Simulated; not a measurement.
# CH₇AlOSi: a short trajectory

Aim: follow CH₇AlOSi for 20 steps with a Langevin thermostat (300 K) and see how far bonds stretch and how energy moves between motion and potential.

Program: an electronic-structure code, Gaussian basis. Level of theory: revPBE/def2-SVP with D3(BJ) dispersion. These are calculated values, not measurements.

**1. Structure used throughout**

The geometry comes from an earlier relaxation with PBE0-D4/def2-TZVP; it is a stationary point, not always the lowest conformer.

SMILES `O[CH]([AlH2])[SiH3]`, 11 atoms, charge 0, spin multiplicity 1.

Atoms are counted from 1 here; the program's logs count them from 0.

Bond lengths: O1–C2 1.437 Å, O1–H5 0.961 Å, C2–Al3 1.965 Å, C2–Si4 1.884 Å, C2–H6 1.105 Å, Al3–H7 1.584 Å, Al3–H8 1.592 Å, Si4–H9 1.486 Å, Si4–H10 1.490 Å, Si4–H11 1.491 Å. Angles: C2–O1–H5 109.5°, O1–C2–Al3 114.7°, O1–C2–Si4 107.3°, O1–C2–H6 110.2°, Al3–C2–Si4 110.8°, Al3–C2–H6 107.8°, Si4–C2–H6 105.8°, C2–Al3–H7 122.4°, C2–Al3–H8 114.7°, H7–Al3–H8 122.8°, C2–Si4–H9 111.5°, C2–Si4–H10 108.8°, C2–Si4–H11 110.4°, H9–Si4–H10 109.5°, H9–Si4–H11 108.4°, H10–Si4–H11 108.2°.

**2. Dynamics**

in.yaml reads:

```yaml
crystal:
  periodic: [false, false, false]
  atoms:
    - {symbol: O, position_ang: [-0.904645, 0.967002, 1.214295]}
    - {symbol: C, position_ang: [-0.049159, 0.628802, 0.110458]}
    - {symbol: Al, position_ang: [1.632302, -0.253671, 0.615862]}
    - {symbol: Si, position_ang: [-1.048244, -0.458187, -1.060036]}
    - {symbol: H, position_ang: [-0.391809, 0.977839, 2.026478]}
    - {symbol: H, position_ang: [0.205640, 1.536644, -0.465959]}
    - {symbol: H, position_ang: [2.675890, -0.772485, -0.457347]}
    - {symbol: H, position_ang: [1.868041, -0.389063, 2.184630]}
    - {symbol: H, position_ang: [-2.381090, 0.133424, -1.347077]}
    - {symbol: H, position_ang: [-0.289984, -0.615922, -2.332726]}
    - {symbol: H, position_ang: [-1.251640, -1.811285, -0.467776]}
basis:
  gaussian: {orbitals: def2-SVP}
hamiltonian: {xc: {name: revPBE}, dispersion: d3bj}
md: {timestep: 0.5 fs, n_steps: 20, ensemble: nvt_langevin, temperature: 300, initial_velocities: maxwell_boltzmann, friction: 0.01, seed: 290}
```

Command:

```bash
$ dft run in.yaml --threads 2 --pin off --events-out ev --progress --plain --max-ram 4352MiB
```

Log:

```text
Functional definition: revPBE
  name "revPBE"
  cite "Zhang & Yang, Phys. Rev. Lett. 80, 890 (1998) doi:10.1103/PhysRevLett.80.890"
  cite "Perdew, Burke & Ernzerhof, Phys. Rev. Lett. 77, 3865 (1996) doi:10.1103/PhysRevLett.77.3865"
  parameter kappa = 1.245
  parameter beta = 0.06672455060314922
  exchange = pbe_x(kappa = kappa, mu = beta*pi^2/3)
  correlation = pbe_c(beta = beta)
1096 factors; their error is unknown
mean field evaluation 1: about -17653.2243 eV, gradient 5.4e1 eV
mean field evaluation 2: about -17583.3766 eV, gradient 1.5e2 eV
mean field evaluation 4: about -17659.8584 eV, gradient 1.1e1 eV
mean field evaluation 8: about -17660.2668 eV, gradient 1.8e-1 eV
mean field evaluation 16: about -17660.2005 eV, gradient 1.1e-4 eV
mean field -17660.20050395 eV, -649.0003980063 hartree, gradient 2.5e-5 eV, S^2 0.000000; 0 other end points of the search recorded, 0 dependent functions left out
the calculation of the forces begins
reference -17660.20055739 eV, -649.0003999704 hartree; 24, 24 occupied and 75, 75 virtual orbitals, 1096 factors
md step     0: t =     0.00 fs  T =   272.7 K  F+E_penalty+E_count = -17660.73887652 eV  E_kin = 0.387780 eV  (27 SCF iters)
these checks for a lower state are left out or cut short: starts, cluster_reference, orbital_swaps, neighbouring_geometries, increment
1096 factors; their error is unknown
mean field -17660.20085201 eV, -649.0004107974 hartree, gradient 1.7e-5 eV, S^2 0.000000; 0 other end points of the search recorded, 0 dependent functions left out
the calculation of the forces begins
reference -17660.20090542 eV, -649.0004127602 hartree; 24, 24 occupied and 75, 75 virtual orbitals, 1096 factors
md step     1: t =     0.50 fs  T =   277.6 K  F+E_penalty+E_count = -17660.73943289 eV  E_kin = 0.394649 eV  (29 SCF iters)
these checks for a lower state are left out or cut short: starts, cluster_reference, orbital_swaps, neighbouring_geometries, increment
1096 factors; their error is unknown
mean field evaluation 32: about -17660.1933 eV, gradient 1.8e-5 eV
mean field -17660.19331682 eV, -649.0001338841 hartree, gradient 1.8e-5 eV, S^2 0.000000; 0 other end points of the search recorded, 0 dependent functions left out
the calculation of the forces begins
reference -17660.19337021 eV, -649.0001358462 hartree; 24, 24 occupied and 75, 75 virtual orbitals, 1096 factors
md step     2: t =     1.00 fs  T =   285.8 K  F+E_penalty+E_count = -17660.73200396 eV  E_kin = 0.406353 eV  (29 SCF iters)
these checks for a lower state are left out or cut short: starts, cluster_reference, orbital_swaps, neighbouring_geometries, increment
1096 factors; their error is unknown
mean field -17660.17703025 eV, -648.9995353638 hartree, gradient 1.7e-5 eV, S^2 0.000000; 0 other end points of the search recorded, 0 dependent functions left out
the calculation of the forces begins
reference -17660.17708364 eV, -648.9995373257 hartree; 24, 24 occupied and 75, 75 virtual orbitals, 1096 factors
md step     3: t =     1.50 fs  T =   267.4 K  F+E_penalty+E_count = -17660.71576033 eV  E_kin = 0.380226 eV  (27 SCF iters)
these checks for a lower state are left out or cut short: starts, cluster_reference, orbital_swaps, neighbouring_geometries, increment
1096 factors; their error is unknown
mean field -17660.15429458 eV, -648.9986998432 hartree, gradient 1.8e-5 eV, S^2 0.000000; 0 other end points of the search recorded, 0 dependent functions left out
the calculation of the forces begins
reference -17660.15434798 eV, -648.9987018056 hartree; 24, 24 occupied and 75, 75 virtual orbitals, 1096 factors
md step     4: t =     2.00 fs  T =   240.7 K  F+E_penalty+E_count = -17660.69304475 eV  E_kin = 0.342247 eV  (28 SCF iters)
these checks for a lower state are left out or cut short: starts, cluster_reference, orbital_swaps, neighbouring_geometries, increment
1096 factors; their error is unknown
mean field -17660.12798197 eV, -648.9977328726 hartree, gradient 1.9e-5 eV, S^2 0.000000; 0 other end points of the search recorded, 0 dependent functions left out
the calculation of the forces begins
reference -17660.12803539 eV, -648.9977348357 hartree; 24, 24 occupied and 75, 75 virtual orbitals, 1096 factors
md step     5: t =     2.50 fs  T =   237.3 K  F+E_penalty+E_count = -17660.66675627 eV  E_kin = 0.337477 eV  (28 SCF iters)
these checks for a lower state are left out or cut short: starts, cluster_reference, orbital_swaps, neighbouring_geometries, increment
1096 factors; their error is unknown
mean field -17660.10013189 eV, -648.9967094010 hartree, gradient 2.0e-5 eV, S^2 0.000000; 0 other end points of the search recorded, 0 dependent functions left out
the calculation of the forces begins
reference -17660.10018533 eV, -648.9967113652 hartree; 24, 24 occupied and 75, 75 virtual orbitals, 1096 factors
md step     6: t =     3.00 fs  T =   214.0 K  F+E_penalty+E_count = -17660.63892286 eV  E_kin = 0.304220 eV  (29 SCF iters)
these checks for a lower state are left out or cut short: starts, cluster_reference, orbital_swaps, neighbouring_geometries, increment
1096 factors; their error is unknown
mean field evaluation 64: about -17660.0735 eV, gradient 3.9e-5 eV
mean field -17660.07351837 eV, -648.9957313724 hartree, gradient 2.0e-5 eV, S^2 0.000000; 0 other end points of the search recorded, 0 dependent functions left out
the calculation of the forces begins
reference -17660.07357184 eV, -648.9957333375 hartree; 24, 24 occupied and 75, 75 virtual orbitals, 1096 factors
md step     7: t =     3.50 fs  T =   207.7 K  F+E_penalty+E_count = -17660.61235828 eV  E_kin = 0.295355 eV  (28 SCF iters)
these checks for a lower state are left out or cut short: starts, cluster_reference, orbital_swaps, neighbouring_geometries, increment
1096 factors; their error is unknown
mean field -17660.05089478 eV, -648.9948999708 hartree, gradient 2.0e-5 eV, S^2 0.000000; 0 other end points of the search recorded, 0 dependent functions left out
the calculation of the forces begins
reference -17660.05094826 eV, -648.9949019362 hartree; 24, 24 occupied and 75, 75 virtual orbitals, 1096 factors
md step     8: t =     4.00 fs  T =   196.3 K  F+E_penalty+E_count = -17660.58987579 eV  E_kin = 0.279119 eV  (28 SCF iters)
these checks for a lower state are left out or cut short: starts, cluster_reference, orbital_swaps, neighbouring_geometries, increment
1096 factors; their error is unknown
mean field -17660.03373774 eV, -648.9942694613 hartree, gradient 2.1e-5 eV, S^2 0.000000; 0 other end points of the search recorded, 0 dependent functions left out
the calculation of the forces begins
reference -17660.03379122 eV, -648.9942714266 hartree; 24, 24 occupied and 75, 75 virtual orbitals, 1096 factors
md step     9: t =     4.50 fs  T =   188.4 K  F+E_penalty+E_count = -17660.57291901 eV  E_kin = 0.267846 eV  (28 SCF iters)
these checks for a lower state are left out or cut short: starts, cluster_reference, orbital_swaps, neighbouring_geometries, increment
1096 factors; their error is unknown
mean field -17660.02175466 eV, -648.9938290911 hartree, gradient 2.1e-5 eV, S^2 0.000000; 0 other end points of the search recorded, 0 dependent functions left out
the calculation of the forces begins
reference -17660.02180813 eV, -648.9938310559 hartree; 24, 24 occupied and 75, 75 virtual orbitals, 1096 factors
md step    10: t =     5.00 fs  T =   183.9 K  F+E_penalty+E_count = -17660.56117238 eV  E_kin = 0.261417 eV  (28 SCF iters)
these checks for a lower state are left out or cut short: starts, cluster_reference, orbital_swaps, neighbouring_geometries, increment
1096 factors; their error is unknown
mean field -17660.01378212 eV, -648.9935361056 hartree, gradient 2.0e-5 eV, S^2 0.000000; 0 other end points of the search recorded, 0 dependent functions left out
the calculation of the forces begins
reference -17660.01383556 eV, -648.9935380696 hartree; 24, 24 occupied and 75, 75 virtual orbitals, 1096 factors
md step    11: t =     5.50 fs  T =   172.2 K  F+E_penalty+E_count = -17660.55345606 eV  E_kin = 0.244911 eV  (28 SCF iters)
these checks for a lower state are left out or cut short: starts, cluster_reference, orbital_swaps, neighbouring_geometries, increment
1096 factors; their error is unknown
mean field evaluation 96: about -17660.0733 eV, gradient 6.8e-1 eV
mean field -17660.00781494 eV, -648.9933168158 hartree, gradient 2.0e-5 eV, S^2 0.000000; 0 other end points of the search recorded, 0 dependent functions left out
the calculation of the forces begins
reference -17660.00786835 eV, -648.9933187785 hartree; 24, 24 occupied and 75, 75 virtual orbitals, 1096 factors
md step    12: t =     6.00 fs  T =   170.7 K  F+E_penalty+E_count = -17660.54781124 eV  E_kin = 0.242762 eV  (28 SCF iters)
these checks for a lower state are left out or cut short: starts, cluster_reference, orbital_swaps, neighbouring_geometries, increment
1096 factors; their error is unknown
mean field -17660.00228442 eV, -648.9931135729 hartree, gradient 2.0e-5 eV, S^2 0.000000; 0 other end points of the search recorded, 0 dependent functions left out
the calculation of the forces begins
reference -17660.00233777 eV, -648.9931155337 hartree; 24, 24 occupied and 75, 75 virtual orbitals, 1096 factors
md step    13: t =     6.50 fs  T =   178.7 K  F+E_penalty+E_count = -17660.54273427 eV  E_kin = 0.254067 eV  (28 SCF iters)
these checks for a lower state are left out or cut short: starts, cluster_reference, orbital_swaps, neighbouring_geometries, increment
1096 factors; their error is unknown
mean field -17659.99633998 eV, -648.9928951188 hartree, gradient 1.9e-5 eV, S^2 0.000000; 0 other end points of the search recorded, 0 dependent functions left out
the calculation of the forces begins
reference -17659.99639327 eV, -648.9928970771 hartree; 24, 24 occupied and 75, 75 virtual orbitals, 1096 factors
md step    14: t =     7.00 fs  T =   185.0 K  F+E_penalty+E_count = -17660.53735870 eV  E_kin = 0.263070 eV  (28 SCF iters)
these checks for a lower state are left out or cut short: starts, cluster_reference, orbital_swaps, neighbouring_geometries, increment
1096 factors; their error is unknown
mean field -17659.98700512 eV, -648.9925520690 hartree, gradient 1.9e-5 eV, S^2 0.000000; 0 other end points of the search recorded, 0 dependent functions left out
the calculation of the forces begins
reference -17659.98705832 eV, -648.9925540243 hartree; 24, 24 occupied and 75, 75 virtual orbitals, 1096 factors
md step    15: t =     7.50 fs  T =   181.3 K  F+E_penalty+E_count = -17660.52869007 eV  E_kin = 0.257766 eV  (28 SCF iters)
these checks for a lower state are left out or cut short: starts, cluster_reference, orbital_swaps, neighbouring_geometries, increment
1096 factors; their error is unknown
mean field evaluation 128: about -17659.9725 eV, gradient 5.2e-4 eV
mean field -17659.97247796 eV, -648.9920182059 hartree, gradient 1.8e-5 eV, S^2 0.000000; 0 other end points of the search recorded, 0 dependent functions left out
the calculation of the forces begins
reference -17659.97253109 eV, -648.9920201583 hartree; 24, 24 occupied and 75, 75 virtual orbitals, 1096 factors
md step    16: t =     8.00 fs  T =   172.6 K  F+E_penalty+E_count = -17660.51486476 eV  E_kin = 0.245451 eV  (28 SCF iters)
these checks for a lower state are left out or cut short: starts, cluster_reference, orbital_swaps, neighbouring_geometries, increment
1096 factors; their error is unknown
mean field -17659.95385801 eV, -648.9913339352 hartree, gradient 1.8e-5 eV, S^2 0.000000; 0 other end points of the search recorded, 0 dependent functions left out
the calculation of the forces begins
reference -17659.95391107 eV, -648.9913358850 hartree; 24, 24 occupied and 75, 75 virtual orbitals, 1096 factors
md step    17: t =     8.50 fs  T =   164.5 K  F+E_penalty+E_count = -17660.49691994 eV  E_kin = 0.233935 eV  (30 SCF iters)
these checks for a lower state are left out or cut short: starts, cluster_reference, orbital_swaps, neighbouring_geometries, increment
1096 factors; their error is unknown
mean field -17659.93425193 eV, -648.9906134251 hartree, gradient 1.8e-5 eV, S^2 0.000000; 0 other end points of the search recorded, 0 dependent functions left out
the calculation of the forces begins
reference -17659.93430493 eV, -648.9906153726 hartree; 24, 24 occupied and 75, 75 virtual orbitals, 1096 factors
md step    18: t =     9.00 fs  T =   153.1 K  F+E_penalty+E_count = -17660.47791782 eV  E_kin = 0.217675 eV  (30 SCF iters)
these checks for a lower state are left out or cut short: starts, cluster_reference, orbital_swaps, neighbouring_geometries, increment
1096 factors; their error is unknown
mean field -17659.91770320 eV, -648.9900052705 hartree, gradient 1.7e-5 eV, S^2 0.000000; 0 other end points of the search recorded, 0 dependent functions left out
the calculation of the forces begins
reference -17659.91775613 eV, -648.9900072154 hartree; 24, 24 occupied and 75, 75 virtual orbitals, 1096 factors
1096 factors; their error is unknown
mean field evaluation 160: about -17659.9836 eV, gradient 1.6e-1 eV
mean field -17659.91770320 eV, -648.9900052705 hartree, gradient 1.7e-5 eV, S^2 0.000000; 1 other end points of the search recorded, 0 dependent functions left out
the calculation of the forces begins
reference -17659.91775613 eV, -648.9900072154 hartree; 24, 24 occupied and 75, 75 virtual orbitals, 1096 factors
md step    19: t =     9.50 fs  T =   136.7 K  F+E_penalty+E_count = -17660.46188825 eV  E_kin = 0.194433 eV  (28 SCF iters)
these checks for a lower state are left out or cut short: starts, cluster_reference, orbital_swaps, neighbouring_geometries, increment
1096 factors; their error is unknown
mean field -17659.90670426 eV, -648.9896010669 hartree, gradient 1.7e-5 eV, S^2 0.000000; 0 other end points of the search recorded, 0 dependent functions left out
the calculation of the forces begins
reference -17659.90675712 eV, -648.9896030093 hartree; 24, 24 occupied and 75, 75 virtual orbitals, 1096 factors
1096 factors; their error is unknown
mean field evaluation 192: about -17659.9067 eV, gradient 2.0e-3 eV
mean field -17659.90670426 eV, -648.9896010669 hartree, gradient 1.7e-5 eV, S^2 0.000000; 1 other end points of the search recorded, 0 dependent functions left out
the calculation of the forces begins
reference -17659.90675712 eV, -648.9896030093 hartree; 24, 24 occupied and 75, 75 virtual orbitals, 1096 factors
md step    20: t =    10.00 fs  T =   127.2 K  F+E_penalty+E_count = -17660.45132992 eV  E_kin = 0.180852 eV  (28 SCF iters)
Total energy: -17660.45138278 eV, -649.0096176332 hartree
Atom 0 at    -0.916421     0.997780     1.206132 Å, force    -0.678479     0.566605     0.277737 eV/Å
Atom 1 at    -0.100766     0.579999     0.140496 Å, force     1.004527    -0.566399     0.547851 eV/Å
Atom 2 at     1.613360    -0.239458     0.581954 Å, force     0.617803    -1.119219     0.534833 eV/Å
Atom 3 at    -1.023266    -0.465077    -1.059179 Å, force    -0.810209    -0.529982     0.001323 eV/Å
Atom 4 at    -0.455344     0.843694     2.045824 Å, force     0.099508    -0.084560     0.188248 eV/Å
Atom 5 at     0.422474     1.362354    -0.414390 Å, force     0.011025     1.461401    -0.645880 eV/Å
Atom 6 at     2.620289    -0.832694    -0.567815 Å, force    -0.210321     0.317736     0.304975 eV/Å
Atom 7 at     1.875228    -0.480352     2.206505 Å, force     0.020620     0.219312    -0.531776 eV/Å
Atom 8 at    -2.349922     0.145596    -1.377120 Å, force    -0.117664     0.180704    -0.340610 eV/Å
Atom 9 at    -0.161988    -0.669007    -2.282107 Å, force    -0.140623    -0.200856     0.045715 eV/Å
Atom 10 at    -1.424566    -1.692551    -0.267197 Å, force     0.203812    -0.244743    -0.382416 eV/Å
Dipole moment:     0.305877     0.106400     0.075572 e Å
```

Wall time 20 s (2 threads of Intel Xeon 6975P-C, shared host).

**3. The trajectory**

One row in 1; energies are counted from the first frame:

```csv
time (fs),T (K),potential (meV),Al3–H8 (Å)
0.0,273,0.0,1.592
0.5,278,-0.6,1.584
1.0,286,6.9,1.577
1.5,267,23.1,1.570
2.0,241,45.8,1.566
2.5,237,72.1,1.562
3.0,214,100.0,1.560
3.5,208,126.5,1.560
4.0,196,149.0,1.562
4.5,188,166.0,1.566
5.0,184,177.7,1.572
5.5,172,185.4,1.580
6.0,171,191.1,1.588
6.5,179,196.1,1.597
7.0,185,201.5,1.607
7.5,181,210.2,1.618
8.0,173,224.0,1.628
8.5,165,242.0,1.638
9.0,153,261.0,1.647
9.5,137,277.0,1.655
10.0,127,287.5,1.663
```

Positions (Å) and forces (eV/Å) at 10.0 fs:

```xyz
11

O    -0.916    0.998    1.206   -0.678    0.567    0.278
C    -0.101    0.580    0.140    1.005   -0.566    0.548
Al    1.613   -0.239    0.582    0.618   -1.119    0.535
Si   -1.023   -0.465   -1.059   -0.810   -0.530    0.001
H    -0.455    0.844    2.046    0.100   -0.085    0.188
H     0.422    1.362   -0.414    0.011    1.461   -0.646
H     2.620   -0.833   -0.568   -0.210    0.318    0.305
H     1.875   -0.480    2.207    0.021    0.219   -0.532
H    -2.350    0.146   -1.377   -0.118    0.181   -0.341
H    -0.162   -0.669   -2.282   -0.141   -0.201    0.046
H    -1.425   -1.693   -0.267    0.204   -0.245   -0.382
```

**4. Outcome**

```
                         quantity                          value
                           length             20 steps of 0.5 fs
temperature, first and last frame                     273, 127 K
         temperature, second half  mean 166 K, from 127 to 185 K
           swing of the potential                        288 meV
                  range of Al3–H8               1.560 to 1.663 Å
```

**Reading.** Al3–H8 swings most, by 0.10 Å; no bond breaks. A run of 10 fs gives no averages.
